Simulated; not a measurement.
# Co3Ge2: convergence and cost, part 3 of 4

The task, for Co3Ge2: test the smearing width on a coarse mesh.

DFT r2SCAN, scalar-relativistic, plane waves, PAW.

### 5 Smearing width on a coarse mesh set to Gaussian 0.2 eV

input.yaml reads:

```yaml
crystal:
  lattice:
    - [3.9024008337, 0.0, 0.0]
    - [-1.9512004168, 3.3795782577, 0.0]
    - [0.0, 0.0, 4.84032033]
  atoms:
    - { symbol: Co, position: [0.6666666667, 0.3333333333, 0.24226979], spin: 1.47 }
    - { symbol: Co, position: [0.6666666667, 0.3333333333, 0.75773021], spin: 1.47 }
    - { symbol: Co, position: [0.0, 0.0, 0.5], spin: 0.65 }
    - { symbol: Ge, position: [0.0, 0.0, 0.0] }
    - { symbol: Ge, position: [0.3333333333, 0.6666666667, 0.5] }
basis:
  ecutwfc: 500
kpoints:
  mp_grid: { grid: [6, 6, 4] }
hamiltonian:
  xc: r2scan
scf:
  occupations: { method: gaussian, width: 0.2 }
output:
  forces: true
  stress: true
  eigenvalues: true
  populations: true
magnetization:
  spin_polarized: true
```

The run is started by

```sh
dft run input.yaml --threads 1 --pin off --max-ram 2560MiB --backend cpu --events-out ev --progress --plain --runs-dir out
```

The log of the run:

```text
Warning: RAYON_NUM_THREADS=1 ignored (pool sized by the plan → 1); use --threads N
Engine: dft, x86_64-unknown-linux-gnu
Pseudopotentials: kind: paw
Pseudopotential: Co, paw, valence charge 17, recommended cutoff 500 eV (meta_gga), Co.paw
Pseudopotential: Ge, paw, valence charge 14, recommended cutoff 500 eV (meta_gga), Ge.paw
Functional definition: r2SCAN
  parameter k0 = 0.174
  parameter k1 = 0.065
  parameter a1 = 4.9479
  exchange = r2scan_x(k0 = k0, k1 = k1, a1 = a1)
  correlation = r2scan_c
Crystal: 5 atoms, lattice volume = 63.836 Å³
Basis set: ecut = 500 eV, 1607 PW (Γ), exchange–correlation on 120×120×144 points (64 copies of the dense FFT grid, shifted against one another)
Bands: 50, of which v1, the nominal top of the filled ones, is band 40 counted from 1 (39 counted from 0)
Symmetry: 12 space group operations
Space group: P-6m2 (ITA 187), of the structure as read, at distance tolerance 4.0e-5 Å
Magnetic group: BNS 187.209 (UNI 1439), of the structure as read, at distance tolerance 4.0e-5 Å
k-points: 21 of 144 (time reversal used)
Non-local potential: Co, projectors of the file, l = 0: 3, l = 1: 2, l = 2: 3, l = 3: 1
Non-local potential: Ge, projectors of the file, l = 0: 2, l = 1: 2, l = 2: 3, l = 3: 1
PAW form: soft (Blöchl's): semilocal exchange-correlation on the pseudo side does not see the compensation charge
PAW frozen core: Co, regenerated for the run's functional (the file was generated under x = pbe(κ = 0.804, μ = 0.2195149727645171), c = pbe(β = 0.06672455060314922))
PAW frozen core: Ge, regenerated for the run's functional (the file was generated under x = pbe(κ = 0.804, μ = 0.2195149727645171), c = pbe(β = 0.06672455060314922))
PAW one-centre angular grid: Co, 590 points (default); XC on 160 Gauss nodes
PAW one-centre angular grid: Ge, 590 points (default); XC on 160 Gauss nodes
Initial density: superposition of atomic densities (chi_scale 0.1, normalization cell)
Starting moments: Σ|m| = 3.59 μB on 3 of 5 sites
Initial wavefunctions: pseudopotential atomic-orbital guess
Functional: x = r2scan, c = r2scan; τ floored in thin density (d = 2e-4 eV/Å³)
iter 1 solved again at ethr=1.92e-3 eV; its pass at ethr=3.10e-3 eV (dr2=1.52e0 eV) is discarded
SCF iter   1: F=—  HF=-23996.608055 eV  |F-HF|=—  |Δ(HF+E_count)|=         —  Δρ=5.40e-2 (↑2.14e-2 ↓5.40e-2)  dr2=1.76e0  dr2_τ=2.80e-2  dr2_m=4.35e-1  M=3.567 μB ∫|m|=4.016 μB  β_m=1.00  ethr=1.92e-3  ⟨swp⟩=2.9  Hψ=10796  notcnv=0
Mixer restart at iter 1: flushing history
preconditioner: auto → Kerker (q_TF=auto, 2.827 Å⁻¹)  [metal: Δε(μ)=0.015 eV  Ē_g=15.965 eV  σ=0.200 eV  W_gap=0.04  n_scr=22 (ndim 8)  ℏωp=34.5 eV  f_vac=0.000  D(μ)=5.99/eV (n_scr^D=72)]
spin=Collinear: Kerker preconditioning applied to the charge; magnetization (m = ρ↑ − ρ↓) channel mixes plain (no charge-response kernel on spin).
SCF iter   2: F=—  HF=-23996.707209 eV  |F-HF|=—  |Δ(HF+E_count)|=   9.92e-2  Δρ=2.17e-2 (↑2.17e-2 ↓1.89e-2)  dr2=1.45e0  dr2_τ=7.09e-3  dr2_m=1.37e-2  M=3.544 μB ∫|m|=4.163 μB  β_m=1.00  ethr=1.92e-3  ⟨swp⟩=3.1  Hψ=3583  notcnv=0  defer=53  κ⁻¹=1.0e0(r=1)
SCF iter   3: F=—  HF=-23997.917036 eV  |F-HF|=—  |Δ(HF+E_count)|=    1.21e0  Δρ=1.89e-2 (↑1.89e-2 ↓1.82e-2)  dr2=1.40e0  dr2_τ=1.58e-3  dr2_m=2.94e-3  M=3.520 μB ∫|m|=4.176 μB  β_m=1.00  ethr=1.84e-3  ⟨swp⟩=2.0  Hψ=2674  notcnv=0  defer=121  κ⁻¹=6.8e-3(r=2)
SCF iter   4: F=—  HF=-24000.432780 eV  |F-HF|=—  |Δ(HF+E_count)|=    2.52e0  Δρ=1.23e-2 (↑1.11e-2 ↓1.23e-2)  dr2=8.28e-1  dr2_τ=1.91e-3  dr2_m=8.04e-4  M=3.399 μB ∫|m|=4.134 μB  β_m=1.00  ethr=1.77e-3  ⟨swp⟩=2.1  Hψ=3098  notcnv=0  defer=147  κ⁻¹=4.2e-3(r=3)
SCF iter   5: F=—  HF=-23999.364521 eV  |F-HF|=—  |Δ(HF+E_count)|=    1.07e0  Δρ=1.03e-2 (↑1.03e-2 ↓9.57e-3)  dr2=1.81e-1  dr2_τ=4.79e-3  dr2_m=6.53e-4  M=3.209 μB ∫|m|=4.022 μB  β_m=1.00  ethr=1.05e-3  ⟨swp⟩=2.4  Hψ=3918  notcnv=0  defer=140  κ⁻¹=3.3e-3(r=4)
SCF iter   6: F=—  HF=-24000.325294 eV  |F-HF|=—  |Δ(HF+E_count)|=         —  Δρ=8.38e-3 (↑7.24e-3 ↓8.38e-3)  dr2=1.00e-1  dr2_τ=4.20e-4  dr2_m=3.20e-3  M=3.187 μB ∫|m|=3.926 μB  β_m=1.00  ethr=2.29e-4  ⟨swp⟩=2.0  Hψ=4235  notcnv=0  defer=140
Mixer restart at iter 6: flushing history
SCF iter   7: F=—  HF=-24000.369382 eV  |F-HF|=—  |Δ(HF+E_count)|=   4.41e-2  Δρ=8.18e-3 (↑6.68e-3 ↓8.18e-3)  dr2=1.05e-1  dr2_τ=1.00e-3  dr2_m=5.08e-4  M=3.210 μB ∫|m|=3.941 μB  β_m=1.00  ethr=1.27e-4  ⟨swp⟩=1.0  Hψ=2148  notcnv=0  defer=140  κ⁻¹=1.0e0(r=1)
SCF iter   8: F=—  HF=-24000.373379 eV  |F-HF|=—  |Δ(HF+E_count)|=   4.00e-3  Δρ=7.97e-3 (↑6.45e-3 ↓7.97e-3)  dr2=1.00e-1  dr2_τ=9.64e-4  dr2_m=4.93e-4  M=3.213 μB ∫|m|=3.944 μB  β_m=1.00  ethr=1.27e-4  ⟨swp⟩=1.0  Hψ=2100  notcnv=0  defer=140  κ⁻¹=1.7e-2(r=2)
SCF iter   9: F=—  HF=-24000.404463 eV  |F-HF|=—  |Δ(HF+E_count)|=   3.11e-2  Δρ=2.07e-3 (↑2.07e-3 ↓1.75e-3)  dr2=9.10e-3  dr2_τ=9.14e-5  dr2_m=3.24e-4  M=3.282 μB ∫|m|=4.019 μB  β_m=1.00  ethr=1.27e-4  ⟨swp⟩=2.0  Hψ=4040  notcnv=0  defer=141  κ⁻¹=7.6e-5(r=3)
SCF iter  10: F=—  HF=-24000.403584 eV  |F-HF|=—  |Δ(HF+E_count)|=   8.79e-4  Δρ=1.36e-3 (↑1.31e-3 ↓1.36e-3)  dr2=2.69e-3  dr2_τ=6.83e-5  dr2_m=1.42e-5  M=3.286 μB ∫|m|=4.024 μB  β_m=1.00  ethr=1.15e-5  ⟨swp⟩=2.1  Hψ=2754  notcnv=0  defer=143  κ⁻¹=6.5e-5(r=4)
SCF iter  11: F=—  HF=-24000.405478 eV  |F-HF|=—  |Δ(HF+E_count)|=   1.89e-3  Δρ=9.17e-4 (↑9.17e-4 ↓4.89e-4)  dr2=9.40e-4  dr2_τ=2.93e-5  dr2_m=8.36e-5  M=3.276 μB ∫|m|=4.013 μB  β_m=1.00  ethr=3.41e-6  ⟨swp⟩=2.0  Hψ=3796  notcnv=0  defer=141  κ⁻¹=1.5e-5(r=5)
SCF iter  12: F=—  HF=-24000.405485 eV  |F-HF|=—  |Δ(HF+E_count)|=   7.57e-6  Δρ=4.03e-4 (↑4.03e-4 ↓3.47e-4)  dr2=5.00e-4  dr2_τ=3.47e-6  dr2_m=4.87e-6  M=3.273 μB ∫|m|=4.010 μB  β_m=1.00  ethr=1.19e-6  ⟨swp⟩=1.3  Hψ=2311  notcnv=0  defer=141  κ⁻¹=1.2e-5(r=6)
SCF iter  13: F=—  HF=-24000.405237 eV  |F-HF|=—  |Δ(HF+E_count)|=   2.48e-4  Δρ=3.24e-4 (↑2.38e-4 ↓3.24e-4)  dr2=1.31e-4  dr2_τ=1.38e-6  dr2_m=4.86e-6  M=3.274 μB ∫|m|=4.008 μB  β_m=1.00  ethr=6.33e-7  ⟨swp⟩=2.0  Hψ=3604  notcnv=0  defer=142  κ⁻¹=9.5e-6(r=7)
SCF iter  14: F=—  HF=-24000.405361 eV  |F-HF|=—  |Δ(HF+E_count)|=   1.24e-4  Δρ=2.04e-4 (↑1.45e-4 ↓2.04e-4)  dr2=5.56e-5  dr2_τ=5.91e-7  dr2_m=1.57e-6  M=3.271 μB ∫|m|=4.006 μB  β_m=1.00  ethr=1.66e-7  ⟨swp⟩=2.0  Hψ=2733  notcnv=0  defer=142  κ⁻¹=9.5e-6(r=8)
SCF iter  15: F=—  HF=-24000.405383 eV  |F-HF|=—  |Δ(HF+E_count)|=   2.22e-5  Δρ=1.75e-4 (↑1.33e-4 ↓1.75e-4)  dr2=4.42e-5  dr2_τ=4.44e-7  dr2_m=5.60e-7  M=3.271 μB ∫|m|=4.006 μB  β_m=1.00  ethr=7.04e-8  ⟨swp⟩=1.0  Hψ=2116  notcnv=0  defer=141  κ⁻¹=1.4e-5(r=8)
SCF iter  16: F=—  HF=-24000.405430 eV  |F-HF|=—  |Δ(HF+E_count)|=   4.66e-5  Δρ=6.78e-5 (↑6.78e-5 ↓5.98e-5)  dr2=1.04e-5  dr2_τ=2.85e-7  dr2_m=2.54e-7  M=3.269 μB ∫|m|=4.004 μB  β_m=1.00  ethr=5.59e-8  ⟨swp⟩=2.0  Hψ=3286  notcnv=0  defer=141  κ⁻¹=2.9e-6(r=8)
SCF iter  17: F=—  HF=-24000.405431 eV  |F-HF|=—  |Δ(HF+E_count)|=   1.27e-6  Δρ=5.33e-5 (↑4.69e-5 ↓5.33e-5)  dr2=3.70e-6  dr2_τ=4.98e-8  dr2_m=3.49e-8  M=3.268 μB ∫|m|=4.004 μB  β_m=1.00  ethr=1.31e-8  ⟨swp⟩=2.0  Hψ=3658  notcnv=0  defer=141  κ⁻¹=5.5e-5(r=8)
SCF iter  18: F=—  HF=-24000.405433 eV  |F-HF|=—  |Δ(HF+E_count)|=   1.89e-6  Δρ=4.35e-5 (↑3.87e-5 ↓4.35e-5)  dr2=2.86e-6  dr2_τ=1.63e-8  dr2_m=1.69e-8  M=3.268 μB ∫|m|=4.004 μB  β_m=1.00  ethr=4.68e-9  ⟨swp⟩=2.0  Hψ=3246  notcnv=0  defer=141  κ⁻¹=5.9e-5(r=8)
SCF iter  19: F=—  HF=-24000.405434 eV  |F-HF|=—  |Δ(HF+E_count)|=   7.98e-7  Δρ=1.53e-5 (↑1.43e-5 ↓1.53e-5)  dr2=2.96e-7  dr2_τ=4.02e-9  dr2_m=7.06e-9  M=3.268 μB ∫|m|=4.004 μB  β_m=1.00  ethr=3.62e-9  ⟨swp⟩=2.0  Hψ=2879  notcnv=0  defer=141  κ⁻¹=2.0e-4(r=8)
SCF iter  20: F=—  HF=-24000.405435 eV  |F-HF|=—  |Δ(HF+E_count)|=   1.02e-6  Δρ=1.19e-5 (↑8.27e-6 ↓1.19e-5)  dr2=1.72e-7  dr2_τ=2.10e-9  dr2_m=6.29e-9  M=3.268 μB ∫|m|=4.004 μB  β_m=1.00  ethr=3.75e-10  ⟨swp⟩=2.0  Hψ=3763  notcnv=0  defer=141  κ⁻¹=3.8e-5(r=8)
SCF iter  21: F=—  HF=-24000.405435 eV  |F-HF|=—  |Δ(HF+E_count)|=   2.89e-7  Δρ=7.61e-6 (↑5.99e-6 ↓7.61e-6)  dr2=6.83e-8  dr2_τ=5.03e-10  dr2_m=1.14e-9  M=3.268 μB ∫|m|=4.003 μB  β_m=1.00  ethr=2.18e-10  ⟨swp⟩=2.1  Hψ=3793  notcnv=0  defer=140  κ⁻¹=7.3e-5(r=8)
SCF iter  22: F=—  HF=-24000.405435 eV  |F-HF|=—  |Δ(HF+E_count)|=   6.51e-8  Δρ=4.85e-6 (↑3.23e-6 ↓4.85e-6)  dr2=1.36e-8  dr2_τ=2.74e-10  dr2_m=1.03e-9  M=3.268 μB ∫|m|=4.003 μB  β_m=1.00  ethr=8.64e-11  ⟨swp⟩=2.0  Hψ=2826  notcnv=0  defer=140  κ⁻¹=7.6e-5(r=8)
SCF iter  23: F=—  HF=-24000.405436 eV  |F-HF|=—  |Δ(HF+E_count)|=   9.36e-8  Δρ=4.12e-6 (↑2.85e-6 ↓4.12e-6)  dr2=1.10e-8  dr2_τ=1.36e-10  dr2_m=1.83e-9  M=3.268 μB ∫|m|=4.003 μB  β_m=1.00  ethr=1.72e-11  ⟨swp⟩=2.0  Hψ=3757  notcnv=0  defer=140  κ⁻¹=1.4e-5(r=8)
SCF iter  24: F=-24000.405436 eV  HF=-24000.405436 eV  |F-HF|=6.69e-10  |Δ(HF+E_count)|=   3.05e-8  Δρ=4.10e-6 (↑2.67e-6 ↓4.10e-6)  dr2=1.43e-8  dr2_τ=7.92e-11  dr2_m=3.93e-10  M=3.268 μB ∫|m|=4.003 μB  ethr=1.39e-11  ⟨swp⟩=8.2  Hψ=8238  notcnv=0
SCF 1 converged in 24 iterations: F = -24000.405436 eV  dr2 = 1.43e-8
this state was not tested for a lower state beside it, because the mixer in use, unlike msr1, does not test its closes by its own steps (another_mixer; see scf.mixing.algorithm and scf.lower_state_search)
SCF converged after 24 iterations
Magnetization: 3.2677 μB (41.1339 up, 37.8661 down)
Absolute magnetization: 4.0040 μB (∫|ρ↑−ρ↓|, with the PAW one-centre terms)
Spin contamination: 0.1545 ħ² per cell (⟨S²⟩ above its minimum at these occupations)
Per-site moments (μB) at R_I (Å): [(1.455972084521866, 0.9674472966525105), (1.455972084521866, 0.9674472966525105), (0.6769727444659714, 0.9293840208721437), (-0.04407773292581294, 0.9983160680625), (-0.035444454007803335, 0.9293840208721437)]
Free energy (F): -24000.405436 eV
Harris-Foulkes:  -24000.405436 eV  (|F-HF|=6.69e-10)
Internal energy: -24000.312278 eV  (E = F + TS)
E sigma→0 (E₀):  -24000.358857 eV
Entropy (-TS):   -0.093158 eV (-18.632 meV/atom)
Fermi energy:    16.095170 eV
--- Per-component energies (eV) ---
  E_band       = -1030.208702
  E_kinetic    = 1592.567278
  E_local      = -13754.889471  (includes V_loc(G=0)·N_el)
  E_nonlocal   = 2222.782635
  E_hartree    = 5938.753688
  E_xc         = -612.784096
  E_vxc        = -828.559519  (∫ρ·V_xc dr)
  E_paw        = -8649.767603  (= ΣΔE_a)
  E_vpaw       = -2191.659691  (= ΣTr[D̂ρ^β])
  E_aug_tail   = 0.000141  (compensation charges beyond the density's cutoff)
  E_vtau       = 52.051445  (kinetic-family band-sum trace: ∫τ·v_τ [+ j·A + Jᵃ·Aᵃ] dr)
  E_ewald      = -10733.917700
  E_core_change = -3.057150  (= ΣΔE_core)
  E_smearing   = -0.093158  (= −TS)
  E_closure    = -0.000000  (closes the sum)
  Σ components = -24000.405436   (vs F -24000.405436, Δ=0.00e0)
--- Forces (eV/Å), atoms counted from 1 ---
  atom   1  Co    -0.00000000     0.00000000    -0.04204476
  atom   2  Co    -0.00000000     0.00000000     0.04204476
  atom   3  Co    -0.00000000     0.00000000     0.00000000
  atom   4  Ge     0.00000000    -0.00000000     0.00000000
  atom   5  Ge    -0.00000000     0.00000000     0.00000000
  max |Σ_I F_I| component: 1.32e-16 eV/Å
--- Stress (GPa, compression-positive) ---
        1.084087      -0.000000       0.000000
       -0.000000       1.084087       0.000000
        0.000000       0.000000      -0.013955
  P = ⅓ Tr σ = 0.7181 GPa (7.181 kbar)
--- Band table (eV; the first three rows and the last of 42) ---
  k-point 0 ↑: bands = ["-83.5422", "-83.5146", "-82.7822", "-45.7239", "-45.4882", "-45.2614", "-45.2614", "-45.2334", "-45.2334", "-44.6884", "-44.6884", "-44.5755", "-9.1990", "-9.1573", "-9.1573", "-9.0871", "-9.0871", "-8.9622", "-8.9492", "-8.9492", "-8.9422", "-8.9422", "3.1128", "7.9665", "10.1660", "10.9802", "10.9802", "11.9946", "12.4175", "12.4175", "12.6963", "12.6963", "13.5633", "13.5633", "14.2392", "14.2392", "14.9111", "14.9111", "15.3319", "16.1625", "18.3582", "18.3582", "19.7335", "19.9000", "19.9000", "20.8639", "22.3459", "22.9849", "22.9849", "26.2246"]
  k-point 1 ↑: bands = ["-83.5387", "-83.5180", "-82.7822", "-45.6933", "-45.5193", "-45.2575", "-45.2575", "-45.2374", "-45.2374", "-44.6883", "-44.6883", "-44.5757", "-9.1987", "-9.1568", "-9.1568", "-9.0879", "-9.0879", "-8.9582", "-8.9488", "-8.9488", "-8.9420", "-8.9420", "3.4982", "6.6013", "11.1104", "11.1104", "11.1887", "12.2687", "12.2687", "12.3523", "12.7806", "12.7806", "13.2514", "13.2514", "14.4593", "14.4593", "14.7865", "14.8372", "14.8372", "16.7696", "18.8425", "18.8425", "19.7230", "19.9983", "19.9983", "20.2901", "22.3789", "22.3789", "23.0382", "24.2227"]
  k-point 2 ↑: bands = ["-83.5333", "-83.5235", "-82.7822", "-45.6419", "-45.5710", "-45.2498", "-45.2498", "-45.2452", "-45.2452", "-44.6883", "-44.6883", "-44.5759", "-9.1983", "-9.1562", "-9.1562", "-9.0888", "-9.0888", "-8.9543", "-8.9481", "-8.9481", "-8.9421", "-8.9421", "4.2842", "5.2301", "11.3006", "11.3006", "11.7791", "12.0429", "12.0429", "12.9095", "12.9310", "12.9310", "12.9911", "12.9911", "14.1783", "14.5866", "14.5866", "14.7591", "14.7591", "17.2742", "18.9506", "19.5643", "19.5643", "20.0290", "20.0290", "21.8368", "21.9139", "21.9139", "22.6595", "22.8785"]
  k-point 20 ↓: bands = ["-81.7132", "-81.2583", "-81.2473", "-43.6238", "-43.6203", "-43.5704", "-43.1770", "-43.1228", "-43.1177", "-43.1141", "-43.1066", "-43.0930", "-9.2009", "-9.1737", "-9.1723", "-9.1027", "-9.0977", "-8.9655", "-8.9650", "-8.9561", "-8.9551", "-8.9539", "6.4089", "7.0705", "9.6179", "10.5539", "10.8664", "11.2638", "12.7758", "14.1044", "14.1832", "14.2635", "14.3330", "14.8285", "15.1607", "15.4012", "15.5554", "15.9132", "15.9401", "16.3196", "16.8367", "17.0190", "17.7875", "22.1156", "23.2036", "24.3775", "25.2448", "25.6095", "26.1250", "27.4160"]
--- Löwdin populations: 5 sites ---
  site symbol       q [e]    m [muB]
     0     Co     16.4669     1.4440
     1     Co     16.4669     1.4440
     2     Co     16.6264     0.6649
     3     Ge     14.4774    -0.0857
     4     Ge     14.4285    -0.0982
  spilling = 0.006757 (of n_electrons = 79.000000)
```

Wall time 61 s (1 thread of Intel Xeon at 2.70GHz, shared host); peak memory 0.57 GiB.

Result: -4800.0718 eV/atom at zero smearing, pressure 0.72 GPa, largest force 0.042 eV/Å and no gap on the mesh. Site moments in spheres: Co +1.46 (×2), Co +0.68 μB; cell moment 3.27 μB. The log warns that the state wasn't tested for a lower one.

[end of part 3 of 4]
